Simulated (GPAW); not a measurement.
# Al3Pt2 (P-3m1) in GPAW: further runs

Runs on Al3Pt2. Level: PBEsol. Tasks: relaxation of cell and atoms.

Everything below comes from runs of GPAW 26.7.0. Logs are shortened: lines on timing, memory, paths and dates and some standing lists are left out, and cuts for length are marked. The log counts tension as positive stress, the text compression.

## (1) Starting point

It takes space group P-3m1 (No. 164, trigonal). The conventional cell has a = 4.207 Å, b = 4.207 Å, c = 5.189 Å, α = 90.00°, β = 90.00°, γ = 120.00°. Pt (site symmetry 3m) is surrounded by 8 Al at 2.49 to 2.69 Å. Al (site symmetry 3m) is surrounded by 5 Pt at 2.49 to 2.69 Å and 3 Al at 2.87 Å. Al (site symmetry -3m) has 6 Pt at 2.58 Å as nearest neighbours.

The cell comes from a database or a generator and needn't be the stable form of this composition.

## (2) Relaxation of cell and atoms, PBEsol, target pressure 20 GPa, at which the enthalpy is minimised

Contents of run.py:

```python
from ase import Atoms
from ase.filters import FrechetCellFilter
from ase.io import write
from ase.optimize import BFGS
from ase.units import GPa
from gpaw import GPAW, PW, setup_paths

setup_paths.insert(0, '.')

atoms = Atoms(['Pt', 'Pt', 'Al', 'Al', 'Al'],
              cell=[[4.2071400339, 0.0, 0.0],
                    [-2.103570017, 3.6434901467, 0.0],
                    [0.0, 0.0, 5.18896172]],
              scaled_positions=[[0.6666666667, 0.3333333333, 0.8338745],
                                [0.3333333333, 0.6666666667, 0.1661255],
                                [0.6666666667, 0.3333333333, 0.35316977],
                                [0.3333333333, 0.6666666667, 0.64683023],
                                [0.0, 0.0, 0.0]],
              pbc=True)

calc = GPAW(mode=PW(600),
            xc='PBEsol',
            kpts={'size': (5, 5, 4), 'gamma': True},
            occupations={'name': 'fermi-dirac', 'width': 0.05},
            nbands=38,
            convergence={'density': 1e-05, 'forces': 0.0001},
            maxiter=150,
            txt='gpaw.txt')
atoms.calc = calc
opt = BFGS(FrechetCellFilter(atoms, scalar_pressure=20 * GPa), trajectory='relax.traj', logfile='-')
done = opt.run(fmax=0.02, steps=60)
calc.write('gs.gpw')
write('result.traj', atoms)
print('Converged:', done)
print('Cell:', atoms.cell.cellpar().round(4))
print('Volume:', round(atoms.get_volume(), 4))
print(atoms.get_scaled_positions().round(5))
```

Potentials or basis: PAW data sets generated in the run's folder for this functional, pw.

Run with:

```console
$ gpaw-setup -f PBEsol Al Pt
$ OMP_NUM_THREADS=1 python run.py
```

gpaw.txt:

```text
__  _  _
 | _ |_)|_||  |
 |__||  | ||/\| - 26.7.0

Input parameters:
  mode=PW(ecut=600.0),
  convergence={'density': 1e-05, 'forces': 0.0001},
  kpts=MonkhorstPack(size=(5, 5, 4), gamma=True),
  maxiter=150,
  nbands=38,
  occupations=Occupations(name='fermi-dirac', width=0.05),
  xc=XC(name='PBEsol')

Diagonalizing LCAO Hamiltonian
Converting LCAO to pw mode

             Pt
         Al

             Al
         Pt

       Al

Atoms  # Å, Bohr magnetons
|   | symbol |         x |        y |        z |    initial magnetic moments |
|---|--------|-----------|----------|----------|-----------------------------|
| 0 |     Pt |  2.103570 | 1.214497 | 4.326943 | ( 0.0000,  0.0000,  0.0000) |
| 1 |     Pt | -0.000000 | 2.428993 | 0.862019 | ( 0.0000,  0.0000,  0.0000) |
| 2 |     Al |  2.103570 | 1.214497 | 1.832584 | ( 0.0000,  0.0000,  0.0000) |
| 3 |     Al | -0.000000 | 2.428993 | 3.356377 | ( 0.0000,  0.0000,  0.0000) |
| 4 |     Al |  0.000000 | 0.000000 | 0.000000 | ( 0.0000,  0.0000,  0.0000) |

Unit cell  # Å
| periodic |         x |        y |        z |  lengths |     angles |
|----------|-----------|----------|----------|----------|------------|
|      yes |  4.207140 | 0.000000 | 0.000000 | 4.207140 |  90.000000 |
|      yes | -2.103570 | 3.643490 | 0.000000 | 4.207140 |  90.000000 |
|      yes |  0.000000 | 0.000000 | 5.188962 | 5.188962 | 120.000000 |
[... 190 lines left out ...]
|         11 |         3.794 |     2.000 |
|         12 |         3.794 |     2.000 |
|         13 |         4.962 |     2.000 |
|         14 |         4.962 |     2.000 |
|         15 |         6.139 |     2.000 |
|         16 |         6.139 |     2.000 |
[... 8 lines left out ...]
|         25 |        14.519 |     0.000 |
|         26 |        14.519 |     0.000 |
|        ... |               |           |
|         37 |        22.839 |     0.000 |

No gap
No difference between direct/indirect transitions

Stress tensor  # eV/Ang^3
|         x |         y |        z |
|-----------|-----------|----------|
| -0.005053 | -0.000000 | 0.000000 |
| -0.000000 | -0.005053 | 0.000000 |
|  0.000000 |  0.000000 | 0.004600 |

Forces  # eV/Ang
|        x |        y |        z |
|----------|----------|----------|
| -0.00000 | -0.00000 |  0.19539 |  # Pt   0
|  0.00000 |  0.00000 | -0.19539 |  # Pt   1
|  0.00000 |  0.00000 | -0.06481 |  # Al   2
| -0.00000 | -0.00000 |  0.06481 |  # Al   3
| -0.00000 | -0.00000 |  0.00000 |  # Al   4

Interpolating wave functions to new cell

             Pt
         Al

             Al
         Pt

       Al

Atoms  # Å, Bohr magnetons
|   | symbol |         x |         y |        z |    initial magnetic moments |
|---|--------|-----------|-----------|----------|-----------------------------|
| 0 |     Pt |  2.092149 |  1.207903 | 4.304338 | ( 0.0000,  0.0000,  0.0000) |
| 1 |     Pt | -0.000000 |  2.415806 | 0.854188 | ( 0.0000,  0.0000,  0.0000) |
| 2 |     Al |  2.092149 |  1.207903 | 1.820915 | ( 0.0000,  0.0000,  0.0000) |
| 3 |     Al | -0.000000 |  2.415806 | 3.337611 | ( 0.0000,  0.0000,  0.0000) |
| 4 |     Al | -0.000000 | -0.000000 | 0.000000 | ( 0.0000,  0.0000,  0.0000) |

Unit cell  # Å
| periodic |         x |         y |         z |  lengths |     angles |
|----------|-----------|-----------|-----------|----------|------------|
|      yes |  4.184298 |  0.000000 | -0.000000 | 4.184298 |  90.000000 |
|      yes | -2.092149 |  3.623709 | -0.000000 | 4.184298 |  90.000000 |
|      yes | -0.000000 | -0.000000 |  5.158526 | 5.158526 | 120.000000 |

Number of symmetries: 12
Symmetry operations  # r_c * U_cc + t_c -> r_c
|    | kind |            matrix            |
|----|------|------------------------------|
|  0 |  σ   |  1, 1, 0,  0,-1, 0,  0, 0, 1 |
|  1 |  S6  |  1, 1, 0, -1, 0, 0,  0, 0,-1 |
|  2 |  E   |  1, 0, 0,  0, 1, 0,  0, 0, 1 |
|  3 |  C2  |  1, 0, 0, -1,-1, 0,  0, 0,-1 |
|  4 |  C2  |  0, 1, 0,  1, 0, 0,  0, 0,-1 |
|  5 |  C3  |  0, 1, 0, -1,-1, 0,  0, 0, 1 |
|  6 |  S6  |  0,-1, 0,  1, 1, 0,  0, 0,-1 |
|  7 |  σ   |  0,-1, 0, -1, 0, 0,  0, 0, 1 |
|  8 |  σ   | -1, 0, 0,  1, 1, 0,  0, 0, 1 |
|  9 |  i   | -1, 0, 0,  0,-1, 0,  0, 0,-1 |
| 10 |  C3  | -1,-1, 0,  1, 0, 0,  0, 0, 1 |
| 11 |  C2  | -1,-1, 0,  0, 1, 0,  0, 0,-1 |
[... 209 lines left out ...]
Interpolating wave functions to new cell

             Pt
         Al

             Al
         Pt

       Al

Atoms  # Å, Bohr magnetons
|   | symbol |         x |         y |        z |    initial magnetic moments |
|---|--------|-----------|-----------|----------|-----------------------------|
| 0 |     Pt |  2.033868 |  1.174254 | 4.187577 | ( 0.0000,  0.0000,  0.0000) |
| 1 |     Pt | -0.000000 |  2.348508 | 0.814356 | ( 0.0000,  0.0000,  0.0000) |
| 2 |     Al |  2.033868 |  1.174254 | 1.763868 | ( 0.0000,  0.0000,  0.0000) |
| 3 |     Al | -0.000000 |  2.348508 | 3.238065 | ( 0.0000,  0.0000,  0.0000) |
| 4 |     Al | -0.000000 | -0.000000 | 0.000000 | ( 0.0000,  0.0000,  0.0000) |

Unit cell  # Å
| periodic |         x |        y |        z |  lengths |     angles |
|----------|-----------|----------|----------|----------|------------|
|      yes |  4.067735 | 0.000000 | 0.000000 | 4.067735 |  90.000000 |
|      yes | -2.033868 | 3.522762 | 0.000000 | 4.067735 |  90.000000 |
|      yes |  0.000000 | 0.000000 | 5.001934 | 5.001934 | 120.000000 |

Number of symmetries: 12
Symmetry operations  # r_c * U_cc + t_c -> r_c
|    | kind |            matrix            |
|----|------|------------------------------|
|  0 |  σ   |  1, 1, 0,  0,-1, 0,  0, 0, 1 |
|  1 |  S6  |  1, 1, 0, -1, 0, 0,  0, 0,-1 |
|  2 |  E   |  1, 0, 0,  0, 1, 0,  0, 0, 1 |
|  3 |  C2  |  1, 0, 0, -1,-1, 0,  0, 0,-1 |
|  4 |  C2  |  0, 1, 0,  1, 0, 0,  0, 0,-1 |
|  5 |  C3  |  0, 1, 0, -1,-1, 0,  0, 0, 1 |
|  6 |  S6  |  0,-1, 0,  1, 1, 0,  0, 0,-1 |
|  7 |  σ   |  0,-1, 0, -1, 0, 0,  0, 0, 1 |
|  8 |  σ   | -1, 0, 0,  1, 1, 0,  0, 0, 1 |
|  9 |  i   | -1, 0, 0,  0,-1, 0,  0, 0,-1 |
| 10 |  C3  | -1,-1, 0,  1, 0, 0,  0, 0, 1 |
| 11 |  C2  | -1,-1, 0,  0, 1, 0,  0, 0,-1 |
[... 720 lines left out ...]
       Al

Atoms  # Å, Bohr magnetons
|   | symbol |         x |        y |        z |    initial magnetic moments |
|---|--------|-----------|----------|----------|-----------------------------|
| 0 |     Pt |  2.039813 | 1.177686 | 4.194242 | ( 0.0000,  0.0000,  0.0000) |
| 1 |     Pt | -0.000000 | 2.355373 | 0.819881 | ( 0.0000,  0.0000,  0.0000) |
| 2 |     Al |  2.039813 | 1.177686 | 1.778841 | ( 0.0000,  0.0000,  0.0000) |
| 3 |     Al | -0.000000 | 2.355373 | 3.235283 | ( 0.0000,  0.0000,  0.0000) |
| 4 |     Al | -0.000000 | 0.000000 | 0.000000 | ( 0.0000,  0.0000,  0.0000) |

Unit cell  # Å
| periodic |         x |         y |         z |  lengths |     angles |
|----------|-----------|-----------|-----------|----------|------------|
|      yes |  4.079625 |  0.000000 | -0.000000 | 4.079625 |  90.000000 |
|      yes | -2.039813 |  3.533059 |  0.000000 | 4.079625 |  90.000000 |
|      yes | -0.000000 | -0.000000 |  5.014124 | 5.014124 | 120.000000 |

Number of symmetries: 12
Symmetry operations  # r_c * U_cc + t_c -> r_c
|    | kind |            matrix            |
|----|------|------------------------------|
|  0 |  σ   |  1, 1, 0,  0,-1, 0,  0, 0, 1 |
|  1 |  S6  |  1, 1, 0, -1, 0, 0,  0, 0,-1 |
|  2 |  E   |  1, 0, 0,  0, 1, 0,  0, 0, 1 |
|  3 |  C2  |  1, 0, 0, -1,-1, 0,  0, 0,-1 |
|  4 |  C2  |  0, 1, 0,  1, 0, 0,  0, 0,-1 |
|  5 |  C3  |  0, 1, 0, -1,-1, 0,  0, 0, 1 |
|  6 |  S6  |  0,-1, 0,  1, 1, 0,  0, 0,-1 |
|  7 |  σ   |  0,-1, 0, -1, 0, 0,  0, 0, 1 |
|  8 |  σ   | -1, 0, 0,  1, 1, 0,  0, 0, 1 |
|  9 |  i   | -1, 0, 0,  0,-1, 0,  0, 0,-1 |
| 10 |  C3  | -1,-1, 0,  1, 0, 0,  0, 0, 1 |
| 11 |  C2  | -1,-1, 0,  0, 1, 0,  0, 0,-1 |
[... 216 lines left out ...]
       Al

Atoms  # Å, Bohr magnetons
|   | symbol |         x |        y |        z |    initial magnetic moments |
|---|--------|-----------|----------|----------|-----------------------------|
| 0 |     Pt |  2.039847 | 1.177706 | 4.194727 | ( 0.0000,  0.0000,  0.0000) |
| 1 |     Pt | -0.000000 | 2.355412 | 0.819277 | ( 0.0000,  0.0000,  0.0000) |
| 2 |     Al |  2.039847 | 1.177706 | 1.779392 | ( 0.0000,  0.0000,  0.0000) |
| 3 |     Al | -0.000000 | 2.355412 | 3.234613 | ( 0.0000,  0.0000,  0.0000) |
| 4 |     Al | -0.000000 | 0.000000 | 0.000000 | ( 0.0000,  0.0000,  0.0000) |

Unit cell  # Å
| periodic |         x |        y |         z |  lengths |     angles |
|----------|-----------|----------|-----------|----------|------------|
|      yes |  4.079694 | 0.000000 | -0.000000 | 4.079694 |  90.000000 |
|      yes | -2.039847 | 3.533118 |  0.000000 | 4.079694 |  90.000000 |
|      yes | -0.000000 | 0.000000 |  5.014005 | 5.014005 | 120.000000 |

Number of symmetries: 12
Symmetry operations  # r_c * U_cc + t_c -> r_c
|    | kind |            matrix            |
|----|------|------------------------------|
|  0 |  σ   |  1, 1, 0,  0,-1, 0,  0, 0, 1 |
|  1 |  S6  |  1, 1, 0, -1, 0, 0,  0, 0,-1 |
|  2 |  E   |  1, 0, 0,  0, 1, 0,  0, 0, 1 |
|  3 |  C2  |  1, 0, 0, -1,-1, 0,  0, 0,-1 |
|  4 |  C2  |  0, 1, 0,  1, 0, 0,  0, 0,-1 |
|  5 |  C3  |  0, 1, 0, -1,-1, 0,  0, 0, 1 |
|  6 |  S6  |  0,-1, 0,  1, 1, 0,  0, 0,-1 |
|  7 |  σ   |  0,-1, 0, -1, 0, 0,  0, 0, 1 |
|  8 |  σ   | -1, 0, 0,  1, 1, 0,  0, 0, 1 |
|  9 |  i   | -1, 0, 0,  0,-1, 0,  0, 0,-1 |
| 10 |  C3  | -1,-1, 0,  1, 0, 0,  0, 0, 1 |
| 11 |  C2  | -1,-1, 0,  0, 1, 0,  0, 0,-1 |
[... 443 lines left out ...]
Stress tensor  # eV/Ang^3
|         x |         y |         z |
|-----------|-----------|-----------|
| -0.125046 | -0.000000 |  0.000000 |
| -0.000000 | -0.125046 |  0.000000 |
|  0.000000 |  0.000000 | -0.124483 |

Forces  # eV/Ang
|        x |        y |        z |
|----------|----------|----------|
| -0.00000 | -0.00000 |  0.00179 |  # Pt   0
|  0.00000 |  0.00000 | -0.00179 |  # Pt   1
|  0.00000 | -0.00000 | -0.00287 |  # Al   2
|  0.00000 |  0.00000 |  0.00287 |  # Al   3
| -0.00000 |  0.00000 |  0.00000 |  # Al   4

# Writing to gs.gpw (mode='')
```

Run time: 2.7 min. Hardware: 1 thread of Intel Xeon Platinum 8375C at 2.90GHz (Ice Lake), shared host; peak memory 0.27 GiB.

What came out:

```
Free energy                                            : -31.2319 eV
Relaxed volume                                         : 14.46 Å³/atom
Relaxed cell                                           : a = 4.080 Å, b = 4.080 Å, c = 5.014 Å, α = 90.00°, β = 90.00°, γ = 120.00°
Space group after relaxing (to 0.05 Å)                 : P-3m1 (No. 164)
Energy change on relaxing (the enthalpy is what falls) : +83.6 meV/atom
Ionic steps                                            : 8
Pressure after relaxing                                : 20.0 GPa
Band gap on the k mesh                                 : none (metal or under the smearing width)
```

Forces in eV/Å, atoms in the order of the input:
```
Pt   0.000  0.000  0.002
Pt   0.000  0.000 -0.002
Al   0.000  0.000 -0.003
Al   0.000  0.000  0.003
Al   0.000  0.000  0.000
```

Step by step:
```csv
step,energy change (eV),largest force (eV/Å),pressure (GPa),volume (Å³)
1,0.0000,0.1954,0.29,79.54
2,0.0129,0.1636,3.19,78.22
3,0.5012,0.2471,22.27,71.68
4,0.4083,0.1503,19.76,72.37
5,0.4116,0.1079,19.85,72.34
6,0.4196,0.0466,20.05,72.27
7,0.4195,0.0378,20.04,72.27
8,0.4181,0.0029,20.00,72.28
```

Final structure:
```xyz
5
Lattice="4.0800 0.0000 0.0000 -2.0400 3.5334 0.0000 0.0000 0.0000 5.0139" Properties=species:S:1:pos:R:3 pbc="T T T"
Pt    2.0400    1.1778    4.1966
Pt    0.0000    2.3556    0.8173
Al    2.0400    1.1778    1.7805
Al    0.0000    2.3556    3.2334
Al    0.0000    0.0000    0.0000
```

Caveat: the real-space grid changes only in steps as the cell moves.

## (3) Relaxation of cell and atoms, PBEsol, target pressure 30 GPa, at which the enthalpy is minimised

Changes to run.py since step 2:

```diff
@@ -29,3 +29,3 @@
 atoms.calc = calc
-opt = BFGS(FrechetCellFilter(atoms, scalar_pressure=20 * GPa), trajectory='relax.traj', logfile='-')
+opt = BFGS(FrechetCellFilter(atoms, scalar_pressure=30 * GPa), trajectory='relax.traj', logfile='-')
 done = opt.run(fmax=0.02, steps=60)
```

Potentials or basis: PAW data sets generated in the run's folder for this functional, pw.

Run with:

```console
$ gpaw-setup -f PBEsol Al Pt
$ OMP_NUM_THREADS=1 python run.py
```

gpaw.txt:

```text
__  _  _
 | _ |_)|_||  |
 |__||  | ||/\| - 26.7.0

Input parameters:
  mode=PW(ecut=600.0),
  convergence={'density': 1e-05, 'forces': 0.0001},
  kpts=MonkhorstPack(size=(5, 5, 4), gamma=True),
  maxiter=150,
  nbands=38,
  occupations=Occupations(name='fermi-dirac', width=0.05),
  xc=XC(name='PBEsol')

Diagonalizing LCAO Hamiltonian
Converting LCAO to pw mode

             Pt
         Al

             Al
         Pt

       Al

Atoms  # Å, Bohr magnetons
|   | symbol |         x |        y |        z |    initial magnetic moments |
|---|--------|-----------|----------|----------|-----------------------------|
| 0 |     Pt |  2.103570 | 1.214497 | 4.326943 | ( 0.0000,  0.0000,  0.0000) |
| 1 |     Pt | -0.000000 | 2.428993 | 0.862019 | ( 0.0000,  0.0000,  0.0000) |
| 2 |     Al |  2.103570 | 1.214497 | 1.832584 | ( 0.0000,  0.0000,  0.0000) |
| 3 |     Al | -0.000000 | 2.428993 | 3.356377 | ( 0.0000,  0.0000,  0.0000) |
| 4 |     Al |  0.000000 | 0.000000 | 0.000000 | ( 0.0000,  0.0000,  0.0000) |

Unit cell  # Å
| periodic |         x |        y |        z |  lengths |     angles |
|----------|-----------|----------|----------|----------|------------|
|      yes |  4.207140 | 0.000000 | 0.000000 | 4.207140 |  90.000000 |
|      yes | -2.103570 | 3.643490 | 0.000000 | 4.207140 |  90.000000 |
|      yes |  0.000000 | 0.000000 | 5.188962 | 5.188962 | 120.000000 |

Number of symmetries: 12
Symmetry operations  # r_c * U_cc + t_c -> r_c
|    | kind |            matrix            |
|----|------|------------------------------|
|  0 |  σ   |  1, 1, 0,  0,-1, 0,  0, 0, 1 |
|  1 |  S6  |  1, 1, 0, -1, 0, 0,  0, 0,-1 |
|  2 |  E   |  1, 0, 0,  0, 1, 0,  0, 0, 1 |
|  3 |  C2  |  1, 0, 0, -1,-1, 0,  0, 0,-1 |
|  4 |  C2  |  0, 1, 0,  1, 0, 0,  0, 0,-1 |
|  5 |  C3  |  0, 1, 0, -1,-1, 0,  0, 0, 1 |
|  6 |  S6  |  0,-1, 0,  1, 1, 0,  0, 0,-1 |
|  7 |  σ   |  0,-1, 0, -1, 0, 0,  0, 0, 1 |
|  8 |  σ   | -1, 0, 0,  1, 1, 0,  0, 0, 1 |
|  9 |  i   | -1, 0, 0,  0,-1, 0,  0, 0,-1 |
| 10 |  C3  | -1,-1, 0,  1, 0, 0,  0, 0, 1 |
| 11 |  C2  | -1,-1, 0,  0, 1, 0,  0, 0,-1 |

BZ-sampling:
  Number of BZ points: 100
  Number of IBZ points: 17
[... 1940 lines left out ...]
|         25 |        16.779 |     0.000 |
|         26 |        16.779 |     0.000 |
|        ... |               |           |
|         37 |        26.301 |     0.000 |

No gap
No difference between direct/indirect transitions

Stress tensor  # eV/Ang^3
|         x |         y |         z |
|-----------|-----------|-----------|
| -0.186788 | -0.000000 |  0.000000 |
| -0.000000 | -0.186788 | -0.000000 |
|  0.000000 | -0.000000 | -0.188229 |

Forces  # eV/Ang
|        x |        y |        z |
|----------|----------|----------|
| -0.00000 | -0.00000 | -0.00070 |  # Pt   0
|  0.00000 |  0.00000 |  0.00070 |  # Pt   1
|  0.00000 |  0.00000 | -0.00486 |  # Al   2
|  0.00000 | -0.00000 |  0.00486 |  # Al   3
| -0.00000 |  0.00000 |  0.00000 |  # Al   4

# Writing to gs.gpw (mode='')
```

stdout:

```text
Step          Energy          fmax
BFGS:    0      -16.756984        3.051866
BFGS:    1      -17.099280        2.535984
BFGS:    2      -17.772478        0.298528
BFGS:    3      -17.779553        0.184140
BFGS:    4      -17.780560        0.125173
BFGS:    5      -17.781518        0.056597
BFGS:    6      -17.781589        0.043230
BFGS:    7      -17.781716        0.013699
Converged: True
Cell: [  4.0273   4.0273   4.9584  90.      90.     120.    ]
Volume: 69.6476
[[0.66667 0.33333 0.83688]
 [0.33333 0.66667 0.16312]
 [0.66667 0.33333 0.35589]
 [0.33333 0.66667 0.64411]
 [0.      0.      0.     ]]
```

Wall time 2.8 min (1 thread of Intel Xeon Platinum 8375C at 2.90GHz (Ice Lake), shared host); peak memory 0.3 GiB.

Results:

```yaml
Free_energy: -30.8229 eV
Relaxed_volume: 13.93 Å³/atom
Relaxed_cell: a = 4.027 Å, b = 4.027 Å, c = 4.958 Å, α = 90.00°, β = 90.00°, γ = 120.00°
Space_group_after_relaxing_to_0.05_Å: P-3m1 (No. 164)
Energy_change_on_relaxing_the_enthalpy_is_what_falls: +165.4 meV/atom
Ionic_steps: 8
Pressure_after_relaxing: 30.0 GPa
Largest_force_after_relaxing: 0.005 eV/Å
Band_gap_on_the_k_mesh: none (metal or under the smearing width)
```

Forces in eV/Å, atoms in the order of the input:
```
Pt   0.000  0.000 -0.001
Pt   0.000  0.000  0.001
Al   0.000  0.000 -0.005
Al   0.000  0.000  0.005
Al   0.000  0.000  0.000
```

Step by step:
```tsv
step	energy change (eV)	largest force (eV/Å)	pressure (GPa)	volume (Å³)
1	0.0000	0.1954	0.29	79.54
2	0.0294	0.1685	4.74	77.55
3	0.9424	0.3134	32.58	69.08
4	0.8100	0.1927	29.68	69.75
5	0.8150	0.1310	29.78	69.72
6	0.8285	0.0593	30.04	69.64
7	0.8287	0.0453	30.04	69.64
8	0.8272	0.0049	30.00	69.65
```

Final structure:
```
Pt Al
1.0
     4.02734    0.00000    0.00000
    -2.01367    3.48778    0.00000
     0.00000    0.00000    4.95836
Pt Al
2 3
Cartesian
  2.0137 1.1626 4.1496
  0.0000 2.3252 0.8088
  2.0137 1.1626 1.7646
  0.0000 2.3252 3.1937
  0.0000 0.0000 0.0000
```

Caveat: the real-space grid changes only in steps as the cell moves.
